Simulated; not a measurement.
**ZnPd4: energies, forces and stress near the listed structure**

How do energy, forces, pressure and gap of ZnPd4 change under further strains and shifts, other functionals? Each case is one self-consistent run.

Method: DFT PBEsol, scalar-relativistic, plane waves, PAW.

## 1. The structure to begin with

The structure is trigonal, space group R-3m (No. 166). The conventional cell has a = 2.827 Å, b = 2.827 Å, c = 32.876 Å, α = 90.00°, β = 90.00°, γ = 120.00°. Zn (site symmetry -3m) is surrounded by 6 Pd at 2.62 Å and 6 Zn at 2.83 Å. Pd (site symmetry 3m) is surrounded by 3 Zn at 2.62 Å and 9 Pd at 2.82 to 2.83 Å. Pd (site symmetry 3m) is surrounded by 12 Pd at 2.80 to 2.83 Å.

Coordinates:

```cif
data_structure
_symmetry_space_group_name_H-M 'P 1'
_symmetry_Int_Tables_number 1
_cell_length_a 11.0797
_cell_length_b 11.0797
_cell_length_c 11.0797
_cell_angle_alpha 14.661
_cell_angle_beta 14.661
_cell_angle_gamma 14.661
_cell_volume 75.87
loop_
_atom_site_label
_atom_site_type_symbol
_atom_site_fract_x
_atom_site_fract_y
_atom_site_fract_z
_atom_site_occupancy
Zn1 Zn 0.00000 0.00000 0.00000 1
Pd1 Pd 0.60442 0.60442 0.60442 1
Pd2 Pd 0.20118 0.20118 0.20118 1
Pd3 Pd 0.79882 0.79882 0.79882 1
Pd4 Pd 0.39558 0.39558 0.39558 1
```

The structure comes from the Materials Project (structure only).

## 2. Reference: the cell as listed

Input file input.yaml:

```yaml
crystal:
  lattice:
    - [1.4137297894, 0.8162172744, 10.9587437519]
    - [-1.4137297894, 0.8162172744, 10.9587437519]
    - [0.0, -1.6324345489, 10.9587437519]
  atoms:
    - { symbol: Zn, position: [0.0, 0.0, 0.0] }
    - { symbol: Pd, position: [0.604424, 0.604424, 0.604424] }
    - { symbol: Pd, position: [0.201184, 0.201184, 0.201184] }
    - { symbol: Pd, position: [0.798816, 0.798816, 0.798816] }
    - { symbol: Pd, position: [0.395576, 0.395576, 0.395576] }
basis:
  ecutwfc: 420
kpoints:
  mp_grid: { grid: [15, 15, 15] }
hamiltonian:
  xc: pbesol
scf:
  occupations: { method: gaussian, width: 0.1 }
output:
  forces: true
  stress: true
  eigenvalues: true
  populations: true
```

On the command line:

```sh
dft run input.yaml --threads 1 --pin off --max-ram 1331MiB --backend cpu --events-out ev --progress --plain --runs-dir out
```

The log of the run (excerpt; [...] marks lines left out):

```text
Warning: RAYON_NUM_THREADS=1 ignored (pool sized by the plan → 1); use --threads N
[...]
Pseudopotentials: kind: paw
Pseudopotential: Zn, paw, valence charge 12, recommended cutoff 420 eV (normal), Zn.paw
Pseudopotential: Pd, paw, valence charge 18, recommended cutoff 420 eV (normal), Pd.paw
Functional definition: PBEsol
[...]
Crystal: 5 atoms, lattice volume = 75.872 Å³
Basis set: ecut = 420 eV, 1495 PW (Γ), FFT grids on a1−a3, a2−a3, a3, exchange–correlation on 40×40×150 points (8 copies of the dense FFT grid, shifted against one another)
Bands: 51, of which v1, the nominal top of the filled ones, is band 42 counted from 1 (41 counted from 0)
Symmetry: 12 space group operations
Space group: R-3m (ITA 166), of the structure as read, at distance tolerance 4.2e-5 Å
k-points: 344 of 3375
[...]
SCF iter   1: F=—  HF=-30908.436518 eV  |F-HF|=—  |Δ(HF+E_count)|=         —  Δρ=1.34e-2  dr2=2.59e-1  ethr=1.77e-3  ⟨swp⟩=6.3  Hψ=66528  notcnv=0  defer=161
[...]
SCF iter   8: F=-30908.408614 eV  HF=-30908.408614 eV  |F-HF|=2.61e-8  |Δ(HF+E_count)|=   1.87e-7  Δρ=8.59e-6  dr2=5.38e-8  ethr=1.19e-10  ⟨swp⟩=7.5  Hψ=80112  notcnv=0
[...]
SCF converged after 8 iterations
Free energy (F): -30908.408614 eV
[...]
E sigma→0 (E₀):  -30908.390513 eV
Entropy (-TS):   -0.036202 eV (-7.240 meV/atom)
Fermi energy:    17.111643 eV
[...]
--- Forces (eV/Å), atoms counted from 1 ---
  atom   1  Zn    -0.00000000     0.00000000     0.00000000
  atom   2  Pd     0.00000000    -0.00000000     0.00060716
  atom   3  Pd     0.00000000    -0.00000000     0.04169290
  atom   4  Pd    -0.00000000     0.00000000    -0.04169290
  atom   5  Pd     0.00000000     0.00000000    -0.00060716
[...]
--- Stress (GPa, compression-positive) ---
       -9.756291       0.000000       0.000000
        0.000000      -9.756291      -0.000000
        0.000000      -0.000000      -8.781253
  P = ⅓ Tr σ = -9.4313 GPa (-94.313 kbar)
--- Band table (eV; the first three rows and the last of 344) ---
[...]
--- Löwdin populations: 5 sites ---
  site symbol       q [e]
     0     Zn     11.3788
     1     Pd     17.4951
     2     Pd     17.3978
     3     Pd     17.3978
     4     Pd     17.4951
  spilling = 0.033756 (of n_electrons = 84.000000)
```

It took 84 s on 1 thread of an x86-64 CPU, shared host; peak memory 1 GiB.

By site:

```csv
atom,Löwdin electrons
Zn1,11.38
Pd2,17.50
Pd3,17.40
Pd4,17.40
Pd5,17.50
```

The Löwdin counts miss 2.84 of the 84 electrons, which the atomic orbitals do not span, so they are no charges.

## 3. Another functional, on a distorted cell: LDA

What differs from the listed cell: strain xx, yy, zz, yz, xz, xy = +2.4, +2.4, +3.9, +0.0, +0.0, +0.0 %; atoms moved by 0.10 Å root mean square, at most 0.16 Å.

Input file input.yaml:

```yaml
crystal:
  lattice:
    - [1.4480975605, 0.8360595164, 11.3895319688]
    - [-1.4480975605, 0.8360595164, 11.3895319688]
    - [0.0, -1.6721190328, 11.3895319688]
  atoms:
    - { symbol: Zn, position: [0.0, 0.0, 0.0] }
    - { symbol: Pd, position: [0.6039477062, 0.6039477062, 0.6039477062] }
    - { symbol: Pd, position: [0.2059697248, 0.2059697248, 0.2059697248] }
    - { symbol: Pd, position: [0.7940302752, 0.7940302752, 0.7940302752] }
    - { symbol: Pd, position: [0.3960522938, 0.3960522938, 0.3960522938] }
basis:
  ecutwfc: 420
kpoints:
  mp_grid: { grid: [15, 15, 15] }
hamiltonian:
  xc: lda
scf:
  occupations: { method: gaussian, width: 0.1 }
output:
  forces: true
  stress: true
  eigenvalues: true
```

On the command line:

```sh
dft run input.yaml --threads 1 --pin off --max-ram 1331MiB --backend cpu --events-out ev --progress --plain --runs-dir out
```

The log of the run (excerpt; [...] marks lines left out):

```text
Warning: RAYON_NUM_THREADS=1 ignored (pool sized by the plan → 1); use --threads N
[...]
[... 3 set-up lines as earlier in the session ...]
Functional definition: SPW92
[...]
Crystal: 5 atoms, lattice volume = 82.736 Å³
Basis set: ecut = 420 eV, 1635 PW (Γ), FFT grids on a1−a3, a2−a3, a3
Bands: 51, of which v1, the nominal top of the filled ones, is band 42 counted from 1 (41 counted from 0)
[... 1 set-up line as earlier in the session ...]
Space group: R-3m (ITA 166), of the structure as read, at distance tolerance 4.4e-5 Å
k-points: 344 of 3375
[...]
SCF iter   1: F=—  HF=-30624.423549 eV  |F-HF|=—  |Δ(HF+E_count)|=         —  Δρ=1.70e-2  dr2=3.61e-1  ethr=1.77e-3  ⟨swp⟩=6.4  Hψ=66730  notcnv=0  defer=166
[...]
SCF iter   8: F=-30624.374003 eV  HF=-30624.374003 eV  |F-HF|=3.87e-8  |Δ(HF+E_count)|=   1.17e-7  Δρ=5.03e-6  dr2=5.03e-8  ethr=1.19e-10  ⟨swp⟩=8.9  Hψ=75544  notcnv=0
[...]
SCF converged after 8 iterations
Free energy (F): -30624.374003 eV
[...]
E sigma→0 (E₀):  -30624.355934 eV
Entropy (-TS):   -0.036138 eV (-7.228 meV/atom)
Fermi energy:    14.998917 eV
[...]
--- Forces (eV/Å), atoms counted from 1 ---
  atom   1  Zn     0.00000000    -0.00000000     0.00000000
  atom   2  Pd     0.00000000     0.00000000     0.63993673
  atom   3  Pd    -0.00000000    -0.00000000    -0.74100458
  atom   4  Pd     0.00000000     0.00000000     0.74100458
  atom   5  Pd    -0.00000000    -0.00000000    -0.63993673
[...]
--- Stress (GPa, compression-positive) ---
      -20.959575       0.000000      -0.000000
        0.000000     -20.959575       0.000000
       -0.000000       0.000000     -21.233675
  P = ⅓ Tr σ = -21.0509 GPa (-210.509 kbar)
--- Band table (eV; the first three rows and the last of 344) ---
[...]
```

Run time: 72 s. Hardware: 1 thread of an x86-64 CPU, shared host; peak memory 1.1 GiB.

## 4. A further run, with the input changed

input.yaml: that of step 3 with these lines changed.

```diff
@@ -19,5 +19,6 @@
   occupations: { method: gaussian, width: 0.1 }
+  convergence: { dr2_threshold: 0.0001 }
 output:
   forces: true
+  eigenvalues: true
   stress: true
-  eigenvalues: true
```

On the command line:

```sh
dft run input.yaml --threads 1 --pin off --max-ram 1331MiB --backend cpu --events-out ev --progress --plain --runs-dir out
```

The log of the run (excerpt; [...] marks lines left out):

```text
Warning: scf.convergence.dr2_threshold = 1e-4 eV is looser than this run's default, which is 1e-7 eV or tighter. The error in the forces grows as the threshold's square root, so leave the key out unless less accurate forces are enough
Warning: output.stress: scf.convergence.dr2_threshold = 1e-4 eV is looser than the 5e-10 eV advised for a printed stress (1e-10 eV for each atom of the cell: 5). What an SCF threshold leaves in a stress goes as its square root, and in the free energy as the threshold itself, and one [...]
Warning: RAYON_NUM_THREADS=1 ignored (pool sized by the plan → 1); use --threads N
[...]
[... 4 set-up lines as earlier in the session ...]
[...]
Crystal: 5 atoms, lattice volume = 82.736 Å³
Basis set: ecut = 420 eV, 1635 PW (Γ), FFT grids on a1−a3, a2−a3, a3
Bands: 51, of which v1, the nominal top of the filled ones, is band 42 counted from 1 (41 counted from 0)
[... 2 set-up lines as earlier in the session ...]
k-points: 344 of 3375
[...]
SCF iter   1: F=—  HF=-30624.423549 eV  |F-HF|=—  |Δ(HF+E_count)|=         —  Δρ=1.70e-2  dr2=3.61e-1  ethr=1.77e-3  ⟨swp⟩=6.4  Hψ=66730  notcnv=0  defer=166
[...]
SCF iter   6: F=-30624.373998 eV  HF=-30624.374004 eV  |F-HF|=6.30e-6  |Δ(HF+E_count)|=   2.55e-5  Δρ=8.28e-5  dr2=7.36e-6  ethr=1.19e-7  ⟨swp⟩=7.5  Hψ=76633  notcnv=0
[...]
SCF converged after 6 iterations
Free energy (F): -30624.373998 eV
[...]
E sigma→0 (E₀):  -30624.355927 eV
Entropy (-TS):   -0.036141 eV (-7.228 meV/atom)
Fermi energy:    14.999196 eV
[...]
--- Forces (eV/Å), atoms counted from 1 ---
  atom   1  Zn    -0.00000000     0.00000000     0.00000000
  atom   2  Pd     0.00000000     0.00000000     0.63994875
  atom   3  Pd    -0.00000000    -0.00000000    -0.74107042
  atom   4  Pd     0.00000000     0.00000000     0.74107042
  atom   5  Pd    -0.00000000    -0.00000000    -0.63994875
[...]
--- Stress (GPa, compression-positive) ---
      -20.959642       0.000000      -0.000000
        0.000000     -20.959642       0.000000
       -0.000000       0.000000     -21.233853
  P = ⅓ Tr σ = -21.0510 GPa (-210.510 kbar)
--- Band table (eV; the first three rows and the last of 344) ---
[...]
```

Run time: 92 s. Hardware: 1 thread of an x86-64 CPU, shared host; peak memory 1.1 GiB.

## 5. Can this result be trusted?

The run converged and reported no error, with warnings (force scf threshold loose, stress scf threshold loose). Its log warns: «scf.convergence.dr2_threshold = 1e-4 eV is looser than this run's default, which is 1e-7 eV or tighter. The error in the forces grows as the threshold's square root ...»

Look at the input: scf.convergence.dr2_threshold is 0.0001. The tolerance lets an unconverged density pass as converged.

To undo it: delete scf.convergence.dr2_threshold (the default then holds).

| run | ending | energy change | pressure (GPa) | gap (eV) | force (eV/Å) | cycles | time |
| --- | --- | --- | --- | --- | --- | --- | --- |
| step 3 | converged | 0 | -21.1 | 0.00 | 0.74 | 8 | 72 s |
| altered | converged | 0.0 meV/atom | -21.1 | 0.00 | 0.74 | 6 | 92 s |

Same state: the changed convergence setting leaves the energy within 0.5 meV/atom. Cost: 6 SCF cycles against 8.

## 6. A change within a subgroup

What differs from the listed cell: strain xx, yy, zz, yz, xz, xy = -4.1, -4.1, +1.9, +0.0, +0.0, +0.0 %; atoms moved by 0.25 Å root mean square, at most 0.45 Å.

Input file input.yaml:

```yaml
crystal:
  lattice:
    - [1.3558234172, 0.7827850149, 11.1673982329]
    - [-1.3558234172, 0.7827850149, 11.1673982329]
    - [0.0, -1.5655700298, 11.1673982329]
  atoms:
    - { symbol: Zn, position: [0.0020042858, 0.0020042858, 0.0020042858] }
    - { symbol: Pd, position: [0.5964650765, 0.5964650765, 0.5964650765] }
    - { symbol: Pd, position: [0.1955984805, 0.1955984805, 0.1955984805] }
    - { symbol: Pd, position: [0.8124593863, 0.8124593863, 0.8124593863] }
    - { symbol: Pd, position: [0.3934727709, 0.3934727709, 0.3934727709] }
basis:
  ecutwfc: 420
kpoints:
  mp_grid: { grid: [15, 15, 15] }
hamiltonian:
  xc: pbesol
scf:
  occupations: { method: gaussian, width: 0.1 }
output:
  forces: true
  stress: true
  eigenvalues: true
```

On the command line:

```sh
dft run input.yaml --threads 1 --pin off --max-ram 1331MiB --backend cpu --events-out ev --progress --plain --runs-dir out
```

The log of the run (excerpt; [...] marks lines left out):

```text
Warning: RAYON_NUM_THREADS=1 ignored (pool sized by the plan → 1); use --threads N
[...]
[... 4 set-up lines as earlier in the session ...]
[...]
Crystal: 5 atoms, lattice volume = 71.113 Å³
Basis set: ecut = 420 eV, 1411 PW (Γ), FFT grids on a1−a3, a2−a3, a3, exchange–correlation on 40×40×160 points (8 copies of the dense FFT grid, shifted against one another)
Bands: 51, of which v1, the nominal top of the filled ones, is band 42 counted from 1 (41 counted from 0)
Symmetry: 6 space group operations
Space group: R3m (ITA 160), of the structure as read, at distance tolerance 4.1e-5 Å
k-points: 344 of 3375 (time reversal used)
[...]
SCF iter   1: F=—  HF=-30905.978948 eV  |F-HF|=—  |Δ(HF+E_count)|=         —  Δρ=1.70e-2  dr2=6.99e-1  ethr=1.77e-3  ⟨swp⟩=6.1  Hψ=66066  notcnv=0  defer=232
[...]
SCF iter  10: F=-30905.935579 eV  HF=-30905.935579 eV  |F-HF|=1.21e-8  |Δ(HF+E_count)|=   9.79e-9  Δρ=1.77e-6  dr2=1.27e-8  ethr=1.19e-10  ⟨swp⟩=9.3  Hψ=66778  notcnv=0
[...]
SCF converged after 10 iterations
Free energy (F): -30905.935579 eV
[...]
E sigma→0 (E₀):  -30905.924110 eV
Entropy (-TS):   -0.022939 eV (-4.588 meV/atom)
Fermi energy:    19.024475 eV
[...]
--- Forces (eV/Å), atoms counted from 1 ---
  atom   1  Zn     0.00000000     0.00000000    -1.59839347
  atom   2  Pd    -0.00000000    -0.00000000     1.20138492
  atom   3  Pd     0.00000000    -0.00000000     8.23057522
  atom   4  Pd     0.00000000     0.00000000    -9.29061543
  atom   5  Pd     0.00000000    -0.00000000     1.45713759
[...]
--- Stress (GPa, compression-positive) ---
       23.242936       0.000000       0.000000
        0.000000      23.242936      -0.000000
        0.000000      -0.000000      24.898743
  P = ⅓ Tr σ = 23.7949 GPa (237.949 kbar)
--- Band table (eV; the first three rows and the last of 344) ---
[...]
```

Wall time 2.4 min (1 thread of an x86-64 CPU, shared host); peak memory 1 GiB.

Sizes of the forces (eV/Å): Zn1 1.60, Pd2 1.20, Pd3 8.23, Pd4 9.29, Pd5 1.46.

## 7. Summary of results

```
step                                          case  energy (meV/atom)  pressure (GPa)  largest force (eV/Å)  gap on the mesh (eV)
                                       listed cell                  0            -9.4                  0.04                  0.00
   3  another functional, on a distorted cell: LDA                n/a           -21.1                  0.74                  0.00
   6                    a change within a subgroup             +493.3            23.8                  9.29                  0.00
```

Energies are counted from the listed cell, with the smearing taken to zero. Other atoms or functionals have another zero of energy (n/a). A gap of 0.00 means none on the mesh at this level.

At the listed geometry the pressure is -9.4 GPa and the largest force 0.04 eV/Å: not this functional's equilibrium. The comparable points lie above the listed cell.
